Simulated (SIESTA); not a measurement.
The system is CuO2.

```
Cu O
1.0
     1.41261   -5.21075    0.00000
     1.41261    5.21075    0.00000
     0.00000    0.00000    4.34342
Cu O
2 4
Direct
  0.16725 0.83275 0.75000
  0.83275 0.16725 0.25000
  0.78897 0.21103 0.75000
  0.21103 0.78897 0.25000
  0.55149 0.44851 0.75000
  0.44851 0.55149 0.25000
```

The cell comes from a database or a generator and needn't be the stable form of this composition.

| Property | Result |
| --- | --- |
| Program | SIESTA 5.4.2 |
| Task | single point |
| Functional | PBEsol |
| Potentials or basis | PseudoDojo 0.4 standard (PBEsol files) |
| Basis | DZP (energy shift 0.003 Ry; two zetas on semicore shells) |
| Grid cutoff | 800 Ry |
| Energy shift | 0.003 Ry |
| k mesh | 10 × 10 × 6 |
| Occupations | fermi-dirac, width 0.05 eV |
| Spin | no spin polarisation |

On this cell: pressure -6.9 GPa; largest force 0.196 eV/Å; band gap on the k mesh none (metal or under the smearing width).

The same run follows on a disturbed copy (atoms moved at random, drawn with an rms of 0.05 Å):

```xyz
6
Lattice="1.4126 -5.2107 0.0000 1.4126 5.2107 0.0000 0.0000 0.0000 4.3434" Properties=species:S:1:pos:R:3 pbc="T T T"
Cu    1.3796    3.4241    3.2743
Cu    1.4091   -3.4891    1.1046
O     1.4712   -3.0351    3.2817
O     1.3617    3.0258    1.1411
O     1.3642   -0.5733    3.2626
O     1.4057    0.5579    1.0926
```

What changes?

The energy (extrapolated to zero smearing) moves by +15.6 meV/atom; pressure -5.6 GPa; largest force 1.009 eV/Å; band gap on the k mesh none (metal or under the smearing width).

Forces in eV/Å, atoms in the order of the input:
```
Cu   0.832  0.544  0.008
Cu  -0.458  0.896  0.058
O   -0.982 -0.195  0.122
O    0.466 -0.561 -0.228
O    0.051 -0.029  0.059
O    0.090 -0.657 -0.018
```

Stress tensor (GPa, compression positive):
```
-5.44  3.49 -0.01
 3.49 -4.23 -0.16
-0.01 -0.16 -7.23
```

Caveats: short orbitals over semicore shells can move pressures by several GPa; the basis of atomic orbitals isn't converged, which shifts pressures, moduli and gaps; the run has no spin polarisation; semilocal functionals often make such compounds metallic where correlation or magnetic order opens a gap, which also shifts bond lengths.

Of two timed runs behind this (PBEsol single point; inputs of 6 atoms), the shorter took 4.3 min of wall time and the longer 4.7 min, on one thread of Arm Neoverse V1. Launch command: `siesta CuO2.fdf > CuO2.out 2>&1`. The hosts were shared with other jobs, which can slow a run.
